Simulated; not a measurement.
# ZnO: a jump of N

How high is the barrier in ZnO when interstitial N hops to an equivalent place? Supercell of 12 sites; relaxed ends, then a climbing-image band.

Computed with an electronic-structure code (DFT PBE, scalar-relativistic, plane waves, PAW, unless a step's input says otherwise).

1 further run of the same task is left out (set aside as unsound or not needed).

**1. The starting structure**

It takes space group P6_3mc (No. 186, hexagonal). The conventional cell has a = 3.279 Å, b = 3.279 Å, c = 5.293 Å, α = 90.00°, β = 90.00°, γ = 120.00°. Zn (site symmetry 3m) has 4 O at 2.00 to 2.01 Å in its first shell of neighbours. O (site symmetry 3m) has 4 Zn at 2.00 to 2.01 Å in its first shell of neighbours.

As a file:

```
CELL_PARAMETERS angstrom
3.27939 0.00000 0.00000
-1.63970 2.84004 0.00000
0.00000 0.00000 5.29323
ATOMIC_POSITIONS crystal
Zn 0.66667 0.33333 0.50060
Zn 0.33333 0.66667 0.00060
O 0.66667 0.33333 0.87971
O 0.33333 0.66667 0.37971
```

It goes back to an entry of the Materials Project.

This cell was relaxed beforehand with the same method: volume 12.32 Å³/atom, gap on the mesh 0.74 eV.

**2. The defect cell, relaxed**

The supercell's rows are 0 0 -1; -2 -1 0; 1 2 0 in vectors of the relaxed cell. Atom 13 is the N that will move.

input.yaml

```yaml
crystal:
  lattice:
    - [0.0, 0.0, -5.2932331742]
    - [-4.9190861691, -2.8400357239, 0.0]
    - [1.0e-10, 5.6800714478, 0.0]
  atoms:
    - { symbol: Zn, position: [0.4993955884, 0.3333333333, 0.3333333333] }
    - { symbol: Zn, position: [0.4993955884, 0.6666666667, 0.0] }
    - { symbol: Zn, position: [0.4993955884, 0.0, 0.6666666667] }
    - { symbol: Zn, position: [0.9993955884, 0.6666666667, 0.6666666667] }
    - { symbol: Zn, position: [0.9993955884, 0.0, 0.3333333333] }
    - { symbol: Zn, position: [0.9993955884, 0.3333333333, 0.0] }
    - { symbol: O, position: [0.1202944116, 0.3333333333, 0.3333333333] }
    - { symbol: O, position: [0.1202944116, 0.6666666667, 0.0] }
    - { symbol: O, position: [0.1202944116, 0.0, 0.6666666667] }
    - { symbol: O, position: [0.6202944116, 0.6666666667, 0.6666666667] }
    - { symbol: O, position: [0.6202944116, 0.0, 0.3333333333] }
    - { symbol: O, position: [0.6202944116, 0.3333333333, 0.0] }
    - { symbol: "N", position: [0.8110679735, 0.0021415989, -0.0218029291], spin: 1.0 }
basis:
  ecutwfc: 420
  xc_grid: 2
kpoints:
  mp_grid: { grid: [3, 3, 3], shift: [0.0, 0.0, 0.0] }
hamiltonian:
  xc: pbe
scf:
  occupations: { method: gaussian, width: 0.02 }
output:
  forces: true
  stress: false
  eigenvalues: true
  populations: true
magnetization:
  spin_polarized: true
relax:
  adjacent_minimum: "off"
  f_tol: 0.02
  max_steps: 60
```

Started as:

```
> dft run input.yaml --threads 4 --pin off --max-ram 10240MiB --backend cpu --events-out ev --progress --plain --runs-dir out
```

The log of the run (excerpt; [...] marks lines left out):

```text
Warning: RAYON_NUM_THREADS=4 ignored (pool sized by the plan → 4); use --threads N
[...]
Pseudopotentials: kind: paw
Pseudopotential: Zn, paw, valence charge 12, recommended cutoff 420 eV (normal), Zn.paw
Pseudopotential: O, paw, valence charge 6, recommended cutoff 420 eV (normal), O.paw
Pseudopotential: N, paw, valence charge 5, recommended cutoff 420 eV (normal), N.paw
Functional definition: PBE
[...]
Crystal: 13 atoms, lattice volume = 147.897 Å³
Basis set: ecut = 420 eV, 2885 PW (Γ), exchange–correlation on 72×80×80 points (8 copies of the dense FFT grid, shifted against one another)
Bands: 70, of which v1, the nominal top of the filled ones, is band 57 counted from 1 (56 counted from 0)
Symmetry: 1 space group operations
[...]
relax step   2: F+E_penalty+E_count = -23698.50388685 eV  Δ(F+E_penalty+E_count) = -4.999e-1 eV  max|allowed force component| = 8.138e-1 eV/Å  Δτ_max = 0.0879 Å  (6 SCF iters, dr2 threshold 1.00e-4 eV, accepted)
[...]
relax step   3: F+E_penalty+E_count = -23698.69848248 eV  Δ(F+E_penalty+E_count) = -1.946e-1 eV  max|allowed force component| = 1.333e-1 eV/Å  Δτ_max = 0.1032 Å  (7 SCF iters, dr2 threshold 4.14e-5 eV, accepted)
[...]
spin=Collinear: Resta preconditioning applied to the charge; magnetization (m = ρ↑ − ρ↓) channel mixes plain (no charge-response kernel on spin).
[...]
SCF iter   3: F=—  HF=-23698.713155 eV  |F-HF|=—  |Δ(HF+E_count)|=   3.68e-4  Δρ=8.53e-4 (↑6.18e-4 ↓8.53e-4)  dr2=1.38e-3  dr2_m=4.02e-4  M=3.000 μB ∫|m|=3.139 μB  β_m=0.54  ethr=1.05e-5  ⟨swp⟩=2.0  Hψ=3251  notcnv=0  defer=236
```

**3. The output, continued: N interstitial, charge +0, atoms relaxed**

The log, continued:

```text
SCF iter   4: F=—  HF=-23698.713277 eV  |F-HF|=—  |Δ(HF+E_count)|=   1.23e-4  Δρ=3.13e-4 (↑1.85e-4 ↓3.13e-4)  dr2=1.18e-4  dr2_m=4.84e-5  M=3.000 μB ∫|m|=3.139 μB  β_m=0.74  ethr=1.23e-6  ⟨swp⟩=2.0  Hψ=3178  notcnv=0  defer=236
SCF iter   5: F=—  HF=-23698.713365 eV  |F-HF|=—  |Δ(HF+E_count)|=   8.73e-5  Δρ=1.45e-4 (↑1.20e-4 ↓1.45e-4)  dr2=7.74e-5  dr2_m=3.91e-6  M=3.000 μB ∫|m|=3.139 μB  β_m=0.62  ethr=1.04e-7  ⟨swp⟩=2.0  Hψ=3156  notcnv=0  defer=236
SCF iter   6: F=—  HF=-23698.713338 eV  |F-HF|=—  |Δ(HF+E_count)|=   2.63e-5  Δρ=2.79e-5 (↑2.79e-5 ↓2.53e-5)  dr2=4.31e-6  dr2_m=1.40e-7  M=3.000 μB ∫|m|=3.139 μB  β_m=0.80  ethr=6.85e-8  ⟨swp⟩=2.0  Hψ=3138  notcnv=0  defer=236
SCF iter   7: F=-23698.713338 eV  HF=-23698.713339 eV  |F-HF|=6.09e-7  |Δ(HF+E_count)|=   6.30e-7  Δρ=1.23e-5 (↑1.17e-5 ↓1.23e-5)  dr2=9.14e-7  dr2_m=1.07e-8  M=3.000 μB ∫|m|=3.139 μB  ethr=9.82e-10  ⟨swp⟩=10.5  Hψ=9028  notcnv=0
SCF 4 converged in 7 iterations: F = -23698.713338 eV  dr2 = 9.14e-7
relax step   4: F+E_penalty+E_count = -23698.71333833 eV  Δ(F+E_penalty+E_count) = -1.486e-2 eV  max|allowed force component| = 3.428e-2 eV/Å  Δτ_max = 0.0547 Å  (7 SCF iters, dr2 threshold 1.11e-6 eV, accepted)
SCF iter   1: F=—  HF=-23698.714141 eV  |F-HF|=—  |Δ(HF+E_count)|=         —  Δρ=1.75e-3 (↑1.75e-3 ↓1.75e-3)  dr2=4.70e-3  dr2_m=2.12e-3  M=3.000 μB ∫|m|=3.136 μB  β_m=0.30  ethr=7.92e-5  ⟨swp⟩=3.1  Hψ=4293  notcnv=0  defer=236
preconditioner: auto → Resta (q_TF=auto, 2.609 Å⁻¹)  ε∞=7.8  [insulator: Δε(μ)=0.746 eV  Ē_g=12.413 eV  σ=0.020 eV  W_gap=1.00  n_scr=46 (ndim 8)  ℏωp=32.5 eV  f_vac=0.039  D(μ)=0.00/eV (n_scr^D=0)  ε∞_Penn≈7.8]
spin=Collinear: Resta preconditioning applied to the charge; magnetization (m = ρ↑ − ρ↓) channel mixes plain (no charge-response kernel on spin).
SCF iter   2: F=—  HF=-23698.714234 eV  |F-HF|=—  |Δ(HF+E_count)|=   9.27e-5  Δρ=1.27e-3 (↑1.27e-3 ↓1.19e-3)  dr2=1.98e-3  dr2_m=1.15e-3  M=3.000 μB ∫|m|=3.135 μB  β_m=0.59  ethr=4.16e-6  ⟨swp⟩=1.5  Hψ=2291  notcnv=0  defer=236
SCF iter   3: F=—  HF=-23698.714914 eV  |F-HF|=—  |Δ(HF+E_count)|=   6.81e-4  Δρ=4.65e-4 (↑2.56e-4 ↓4.65e-4)  dr2=2.99e-4  dr2_m=8.74e-5  M=3.000 μB ∫|m|=3.135 μB  β_m=0.54  ethr=1.75e-6  ⟨swp⟩=2.0  Hψ=3230  notcnv=0  defer=236
SCF iter   4: F=—  HF=-23698.714892 eV  |F-HF|=—  |Δ(HF+E_count)|=   2.21e-5  Δρ=1.78e-4 (↑8.99e-5 ↓1.78e-4)  dr2=2.94e-5  dr2_m=1.55e-5  M=3.000 μB ∫|m|=3.135 μB  β_m=0.77  ethr=2.65e-7  ⟨swp⟩=2.0  Hψ=3124  notcnv=0  defer=236
SCF iter   5: F=—  HF=-23698.714912 eV  |F-HF|=—  |Δ(HF+E_count)|=   1.92e-5  Δρ=5.28e-5 (↑5.28e-5 ↓4.37e-5)  dr2=9.09e-6  dr2_m=3.35e-7  M=3.000 μB ∫|m|=3.135 μB  β_m=0.67  ethr=2.60e-8  ⟨swp⟩=2.0  Hψ=3218  notcnv=0  defer=236
SCF iter   6: F=—  HF=-23698.714910 eV  |F-HF|=—  |Δ(HF+E_count)|=   2.05e-6  Δρ=1.97e-5 (↑1.33e-5 ↓1.97e-5)  dr2=1.37e-6  dr2_m=8.07e-8  M=3.000 μB ∫|m|=3.135 μB  β_m=0.66  ethr=8.05e-9  ⟨swp⟩=2.0  Hψ=3220  notcnv=0  defer=236
SCF iter   7: F=—  HF=-23698.714910 eV  |F-HF|=—  |Δ(HF+E_count)|=   6.60e-8  Δρ=5.73e-6 (↑5.73e-6 ↓4.78e-6)  dr2=2.07e-7  dr2_m=6.07e-9  M=3.000 μB ∫|m|=3.135 μB  β_m=0.81  ethr=1.21e-9  ⟨swp⟩=2.0  Hψ=3050  notcnv=0  defer=236
SCF iter   8: F=-23698.714910 eV  HF=-23698.714910 eV  |F-HF|=1.80e-9  |Δ(HF+E_count)|=   6.73e-8  Δρ=2.35e-6 (↑2.17e-6 ↓2.35e-6)  dr2=3.62e-8  dr2_m=8.43e-10  M=3.000 μB ∫|m|=3.135 μB  ethr=8.85e-11  ⟨swp⟩=10.0  Hψ=7694  notcnv=0
SCF 5 converged in 8 iterations: F = -23698.714910 eV  dr2 = 3.62e-8
relax step   5: F+E_penalty+E_count = -23698.71490957 eV  Δ(F+E_penalty+E_count) = -1.571e-3 eV  max|allowed force component| = 1.748e-2 eV/Å  Δτ_max = 0.0301 Å  (8 SCF iters, accepted)
SCF converged after 8 iterations
Magnetization: 3.0000 μB (58.0000 up, 55.0000 down)
Absolute magnetization: 3.1482 μB (∫|ρ↑−ρ↓|, with the PAW one-centre terms)
Spin contamination: 0.0120 ħ² per cell (⟨S²⟩ above its minimum at these occupations)
Per-site moments (μB) at R_I (Å): [(0.021679403781533643, 0.801825750913696), (0.02167956360204062, 0.8018253335235658), (0.021678024682300963, 0.8018229996933773), (0.06221862525847979, 0.7988446281330164), (0.062215608760383775, 0.7988349687138432), (0.06221948121973338, 0.7988445233416703), (0.15419744622094403, 0.7988446281330164), (0.15419512267328464, 0.7988445233416703), (0.1541837634008118, 0.7988349687138432), (0.16073554360470235, 0.801825750913696), (0.16075060183308257, 0.8018229996933773), (0.1607414335739319, 0.8018253335235658), (1.4568429293521685, 0.8420602539014853)]
Free energy (F): -23698.714910 eV
Harris-Foulkes:  -23698.714910 eV  (|F-HF|=1.80e-9)
Internal energy: -23698.714910 eV  (E = F + TS)
E sigma→0 (E₀):  -23698.714910 eV
Fermi energy:    8.077091 eV
--- Per-component energies (eV) ---
  E_band       = 208.667413
  E_kinetic    = 1960.125779
  E_local      = -12066.486248  (includes V_loc(G=0)·N_el)
  E_nonlocal   = 4047.000256
  E_hartree    = 4928.999399
  E_xc         = -1319.540092
  E_vxc        = -945.440731  (∫ρ·V_xc dr)
  E_paw        = -12060.828013  (= ΣΔE_a)
  E_vpaw       = -2644.538660  (= ΣTr[D̂ρ^β])
  E_aug_tail   = 0.012521  (compensation charges beyond the density's cutoff)
  E_ewald      = -9187.998511
  E_smearing   = -0.000000  (= −TS)
  E_closure    = -0.000000  (closes the sum)
  Σ components = -23698.714910   (vs F -23698.714910, Δ=0.00e0)
--- Forces (eV/Å), atoms counted from 1 ---
  atom   1  Zn    -0.00517962     0.00300817     0.00457518
  atom   2  Zn     0.00517891     0.00301482     0.00460893
  atom   3  Zn    -0.00001156    -0.00601042     0.00456531
  atom   4  Zn     0.01539328    -0.00879549    -0.00742533
  atom   5  Zn     0.00002716     0.01747966    -0.00709911
  atom   6  Zn    -0.01540882    -0.00883429    -0.00744240
  atom   7  O     -0.00517265     0.00299225    -0.00082450
  atom   8  O      0.00515411     0.00298410    -0.00078035
  atom   9  O      0.00000596    -0.00597993    -0.00098290
  atom  10  O      0.00337783    -0.00191555     0.00202226
  atom  11  O     -0.00001131     0.00379206     0.00179821
  atom  12  O     -0.00339357    -0.00190778     0.00202783
  atom  13  N      0.00004030     0.00017227     0.00500861
  max |Σ_I F_I| component: 5.18e-5 eV/Å
--- Band table (eV; the first three rows and the last of 28) ---
  k-point 0 ↑: bands = ["-10.8573", "-10.0008", "-9.8950", "-9.8950", "-9.8306", "-9.8305", "-6.8490", "0.8611", "0.8611", "1.1120", "1.5326", "1.6248", "1.6248", "1.6607", "1.8239", "1.8240", "2.0090", "2.0090", "2.0404", "2.1031", "2.2002", "2.2003", "2.3040", "2.4536", "2.5229", "2.5230", "2.5512", "2.5706", "2.5706", "2.6173", "2.6173", "2.7640", "2.7640", "2.8223", "2.8339", "2.8850", "2.8850", "3.0808", "3.4062", "3.4062", "3.5771", "3.7764", "3.7764", "4.1839", "4.7059", "4.7060", "4.7436", "5.2777", "5.2777", "5.3988", "6.2975", "6.2976", "6.9377", "7.1258", "7.1258", "7.2950", "7.5344", "7.5344", "8.9199", "13.4925", "14.4132", "14.6243", "14.6244", "14.9306", "15.3606", "15.3606", "16.0460", "16.3540", "17.9328", "17.9328"]
  k-point 1 ↑: bands = ["-10.6355", "-10.1569", "-10.0061", "-9.9173", "-9.8182", "-9.8021", "-6.8745", "0.8341", "1.0177", "1.0756", "1.5177", "1.5387", "1.5654", "1.5944", "1.7416", "1.8054", "1.8983", "1.9445", "1.9767", "2.0641", "2.0737", "2.1681", "2.2663", "2.2852", "2.4404", "2.4682", "2.5413", "2.5829", "2.6046", "2.6847", "2.7374", "2.8555", "2.8915", "2.9079", "2.9484", "3.0034", "3.0571", "3.1091", "3.2794", "3.3185", "3.5626", "3.8348", "4.2397", "4.2601", "4.6937", "4.8295", "5.2121", "5.4218", "5.6989", "5.7914", "5.9497", "6.0227", "6.1910", "6.7259", "6.8022", "7.2366", "7.4557", "7.5188", "10.4840", "12.8619", "13.8797", "14.0859", "14.2927", "15.0349", "15.4585", "15.5785", "15.8375", "16.2030", "17.2783", "17.7826"]
  k-point 2 ↑: bands = ["-10.6355", "-10.1569", "-10.0061", "-9.9173", "-9.8182", "-9.8021", "-6.8745", "0.8341", "1.0177", "1.0756", "1.5177", "1.5387", "1.5654", "1.5944", "1.7416", "1.8054", "1.8983", "1.9445", "1.9767", "2.0640", "2.0737", "2.1681", "2.2663", "2.2852", "2.4404", "2.4681", "2.5413", "2.5829", "2.6046", "2.6847", "2.7374", "2.8556", "2.8915", "2.9079", "2.9484", "3.0034", "3.0571", "3.1091", "3.2795", "3.3185", "3.5625", "3.8348", "4.2397", "4.2601", "4.6937", "4.8295", "5.2120", "5.4219", "5.6989", "5.7914", "5.9497", "6.0227", "6.1910", "6.7259", "6.8022", "7.2366", "7.4556", "7.5188", "10.4839", "12.8619", "13.8798", "14.0859", "14.2927", "15.0348", "15.4586", "15.5784", "15.8375", "16.2030", "17.2783", "17.7826"]
  k-point 13 ↓: bands = ["-9.8965", "-9.8965", "-9.8769", "-9.6842", "-9.6650", "-9.6650", "-4.6596", "1.1034", "1.1914", "1.1914", "1.4242", "1.4242", "1.7266", "1.7266", "1.7489", "1.8861", "1.8861", "1.9447", "2.0454", "2.0866", "2.0866", "2.1444", "2.1445", "2.3304", "2.4035", "2.6015", "2.6015", "2.7012", "2.7319", "2.7319", "2.7545", "2.8675", "2.8675", "2.9306", "2.9306", "2.9480", "3.1488", "3.7689", "3.8460", "3.8460", "4.4636", "4.4636", "4.6964", "5.1556", "5.1557", "5.5892", "5.5892", "5.7305", "5.8018", "6.3723", "6.3723", "6.4192", "6.4980", "6.4980", "6.5223", "8.6027", "8.6028", "8.7286", "12.1284", "13.2593", "13.2593", "13.6900", "13.6900", "15.3262", "15.3262", "15.3640", "16.1854", "16.5545", "16.5546", "17.8621"]
--- Relaxed structure (5 steps of the walk, 5 accepted, 0 SCFs on fresh bases) ---
  F+E_penalty+E_count = -23698.71490957 eV   max|allowed force component| = 1.748e-2 eV/Å
  atoms:
    - { symbol: Zn, position: [0.4993853776747368, 0.3180478498928534, 0.31620460557842883] }
    - { symbol: Zn, position: [0.4993866696092784, 0.68228027433572, -0.0016795481305292292] }
    - { symbol: Zn, position: [0.4993817015382631, 0.00016345297528523034, 0.680438156084183] }
    - { symbol: Zn, position: [0.9968553385650344, 0.6699769867346433, 0.6681346016190944] }
    - { symbol: Zn, position: [0.9968642737502599, 0.00016563096502312142, 0.3285148733584176] }
    - { symbol: Zn, position: [0.9968550158619967, 0.33035403319127726, -0.0016767558904720592] }
    - { symbol: O, position: [0.12708507529315385, 0.35136258322285185, 0.34951984922461804] }
    - { symbol: O, position: [0.12708598506384736, 0.6489677298732518, -0.0016775477414957551] }
    - { symbol: O, position: [0.1270806801170838, 0.00016533901294655932, 0.6471296252950477] }
    - { symbol: O, position: [0.6048833051856883, 0.6458400736868342, 0.643995726322788] }
    - { symbol: O, position: [0.6048777285264177, 0.00016382141904909442, 0.3526473627411374] }
    - { symbol: O, position: [0.6048823363869902, 0.3544875803760777, -0.0016806997519576428] }
    - { symbol: N, position: [0.8445844859272507, 0.00016624321418661324, -0.001673177809260089] }
--- Löwdin populations: 13 sites ---
  site symbol       q [e]    m [muB]
     0     Zn     10.5533     0.0120
     1     Zn     10.5533     0.0120
     2     Zn     10.5533     0.0120
     3     Zn     10.5243     0.0378
     4     Zn     10.5244     0.0378
     5     Zn     10.5243     0.0378
     6      O      7.1784     0.1674
     7      O      7.1784     0.1674
     8      O      7.1784     0.1674
     9      O      7.1756     0.1759
    10      O      7.1756     0.1759
    11      O      7.1756     0.1759
    12      N      5.7179     1.8444
  spilling = 0.008737 (of n_electrons = 113.000000)
```

Wall time 26 s (4 threads of Intel Xeon 6975P-C (Granite Rapids), shared host); peak memory 0.68 GiB.

The steps of the relaxation:

| step | energy from step 1 (eV/cell) | largest force component (eV/Å) |
| --- | --- | --- |
| 1 | 0.0000 | 1.7776 |
| 2 | -0.4999 | 0.8138 |
| 3 | -0.6945 | 0.1333 |
| 4 | -0.7093 | 0.0343 |
| 5 | -0.7109 | 0.0175 |

Step 1 is the start.

Largest move: N13, 0.21 Å.

Total moment 3.00 μB. The largest moments inside atomic spheres (μB): N13 (1.46).

[end of part 1 of 3]
